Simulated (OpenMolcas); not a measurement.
# Re³⁺ among point charges: CASSCF and CASPT2 levels and susceptibility

How does a field of 6 point charges split the states of Re³⁺, and what χT follows?

Program: OpenMolcas 26.06. Level of theory: state-averaged CASSCF and CASPT2, spin-orbit coupling by RASSI with atomic mean-field integrals. These are calculated values, not measurements, unless marked.

### Step 1. Starting point

```
Species                           : Re³⁺ (rhenium, Z = 75, 72 electrons)
Basis                             : ANO-RCC-VTZP [8s7p5d3f2g1h], 104 functions
Scalar Hamiltonian                : DKH2, point nucleus
Inactive shells                   : 1s 2s 2p 3s 3p 3d 4s 4p 4d 4f 5s 5p
Active space                      : 4 electrons in 5 orbitals (5d)
Some configurations of this space : 5d⁴
Orbitals                          : optimised for each spin and parity, averaged over all roots
```

Outer shells as boxes (Hund's rule):

5d4
```
5d [↑ ][↑ ][↑ ][↑ ][  ]
```

The ion sits among 6 point charges of -0.85 e arranged as a tetragonal octahedron (D4h), 1.88 Å from the ion, with the axial distance 1.824 Å.

Each step is its own input file, run in one work folder so that later steps find the files of earlier ones. Labels, J, g values, rates, χT and fits are worked out afterwards by a script from the matrices that RASSI stores. The input lists half of the charges; inversion (Group=XYZ) makes the rest.

### Step 2. Basis and integrals

Input file a.inp:

```
&GATEWAY
Coord
1

Re 0.0 0.0 0.0
Basis=ANO-RCC-VTZP
Group=XYZ
NoMove
AngMom=0.0 0.0 0.0
AMFI
XField
3 Angstrom 0
1.880000 0.000000 0.000000 -0.850000
0.000000 1.880000 0.000000 -0.850000
0.000000 0.000000 1.823600 -0.850000
&SEWARD
```

Started as:

```
$ OMP_NUM_THREADS=1 MOLCAS_MEM=1689 MOLCAS_PROJECT=a pymolcas a.inp > a.log
```

The log of the run:

```text
Basis set label: RE.ANO-RCC...8S7P5D3F2G1H.

      Electronic valence basis set:
      ------------------
      Associated Effective Charge  75.000000 au
      Associated Actual Charge     75.000000 au
      Nuclear Model: Point charge

      Shell  nPrim  nBasis  Cartesian Spherical Contaminant
         s      24       8        X
         p      21       7        X
         d      15       5                 X
         f      11       3                 X
         g       4       2                 X
         h       2       1                 X
                  Relativistic Douglas-Kroll-Hess integrals:
                    - DKH order of Hamiltonian: 2
                    - DKH order of Properties : 0
                  Atomic mean-field integrals
```

### Step 3. Reference wave functions, quintets of even parity, 5 roots

Input file a.inp:

```
&RASSCF
FileOrb=start.orb
Symmetry=1
Spin=5
nActEl=4 0 0
Inactive=15 19
Ras2=5 0
CIRoot=5 5 1
SDav=5
CIMx=300
Iter=120 100
PrWF=0.3
OrbListing=Nothing
MaxOrb=0
>>> COPY $Project.JobIph JOB001
```

Started as:

```
$ OMP_NUM_THREADS=1 MOLCAS_MEM=1689 MOLCAS_PROJECT=a pymolcas a.inp > a.log
```

start.orb holds the contracted functions of the basis, ordered by shell, or the orbitals of the step before.

The log of the run (excerpt; [...] marks lines left out):

```text
[...]
      Number of active orbitals                  5
[...]
      Spin quantum number                      2.0
[...]
      Active orbitals                            5   0
[...]
      Number of CSFs                             5
      Number of root(s) required                 5
[...]
      Convergence after 13 iterations
[...]
      Natural orbitals and occupation numbers for root  1
      sym 1:   1.000000   1.000000  -0.000000   1.000000   1.000000
      Natural orbitals and occupation numbers for root  2
      sym 1:   1.000000   1.000000   0.000000   1.000000   1.000000
      Natural orbitals and occupation numbers for root  3
      sym 1:   1.000000   0.000000   1.000000   1.000000   1.000000
::    RASSCF root number  1 Total energy: -16679.18895272
::    RASSCF root number  2 Total energy: -16679.18204625
::    RASSCF root number  3 Total energy: -16679.14577704
::    RASSCF root number  4 Total energy: -16679.14577704
::    RASSCF root number  5 Total energy: -16679.14295956
```

### Step 4. Reference wave functions, triplets of even parity, 45 roots

Input file a.inp:

```
&RASSCF
FileOrb=start.orb
Symmetry=1
Spin=3
nActEl=4 0 0
Inactive=15 19
Ras2=5 0
CIRoot=45 45 1
SDav=45
CIMx=300
Iter=120 100
PrWF=0.3
OrbListing=Nothing
MaxOrb=0
>>> COPY $Project.JobIph JOB002
```

The log of the run (excerpt; [...] marks lines left out):

```text
[...]
      Number of active orbitals                  5
[...]
      Spin quantum number                      1.0
[...]
      Active orbitals                            5   0
[...]
      Number of CSFs                            45
      Number of root(s) required                45
[...]
      Convergence after  9 iterations
[...]
      Natural orbitals and occupation numbers for root  1
      sym 1:   1.906102   1.000000   0.028582   1.000000   0.065316
      Natural orbitals and occupation numbers for root  2
      sym 1:   1.002795   0.997168   0.085228   1.890676   0.024133
      Natural orbitals and occupation numbers for root  3
      sym 1:   1.002795   1.890676   0.024133   0.997168   0.085228
::    RASSCF root number  1 Total energy: -16679.14319458
::    RASSCF root number  2 Total energy: -16679.14075978
::    RASSCF root number  3 Total energy: -16679.14075978
[...]
::    RASSCF root number 27 Total energy: -16679.04495532
::    RASSCF root number 28 Total energy: -16679.04495532
::    RASSCF root number 29 Total energy: -16679.04421628
::    RASSCF root number 30 Total energy: -16679.04296488
```

### Step 5. CASSCF: singlets of even parity, 50 roots

Input file a.inp:

```
&RASSCF
FileOrb=start.orb
Symmetry=1
Spin=1
nActEl=4 0 0
Inactive=15 19
Ras2=5 0
CIRoot=50 50 1
SDav=50
CIMx=300
Iter=120 100
PrWF=0.3
OrbListing=Nothing
MaxOrb=0
>>> COPY $Project.JobIph JOB003
```

The log of the run (excerpt; [...] marks lines left out):

```text
[...]
      Number of active orbitals                  5
[...]
      Spin quantum number                      0.0
[...]
      Active orbitals                            5   0
[...]
      Number of CSFs                            50
      Number of root(s) required                50
[...]
      Convergence after  8 iterations
[...]
      Natural orbitals and occupation numbers for root  1
      sym 1:   1.841664   0.997584   0.093566   0.997584   0.069602
      Natural orbitals and occupation numbers for root  2
      sym 1:   1.842617   0.977877   0.053980   1.016525   0.109001
      Natural orbitals and occupation numbers for root  3
      sym 1:   0.977877   1.842617   0.053980   1.016525   0.109001
::    RASSCF root number  1 Total energy: -16679.10466813
::    RASSCF root number  2 Total energy: -16679.10222797
::    RASSCF root number  3 Total energy: -16679.10222797
[...]
::    RASSCF root number 27 Total energy: -16679.00661155
::    RASSCF root number 28 Total energy: -16678.99647598
::    RASSCF root number 29 Total energy: -16678.99356713
::    RASSCF root number 30 Total energy: -16678.99356713
```

(Continued in part 2 of 2.)

Timing: of two timed runs behind this, the shorter took 25 s of wall time and the longer 29 s, on one thread of Arm Neoverse V2. The hosts were shared with other jobs, which can slow a run.
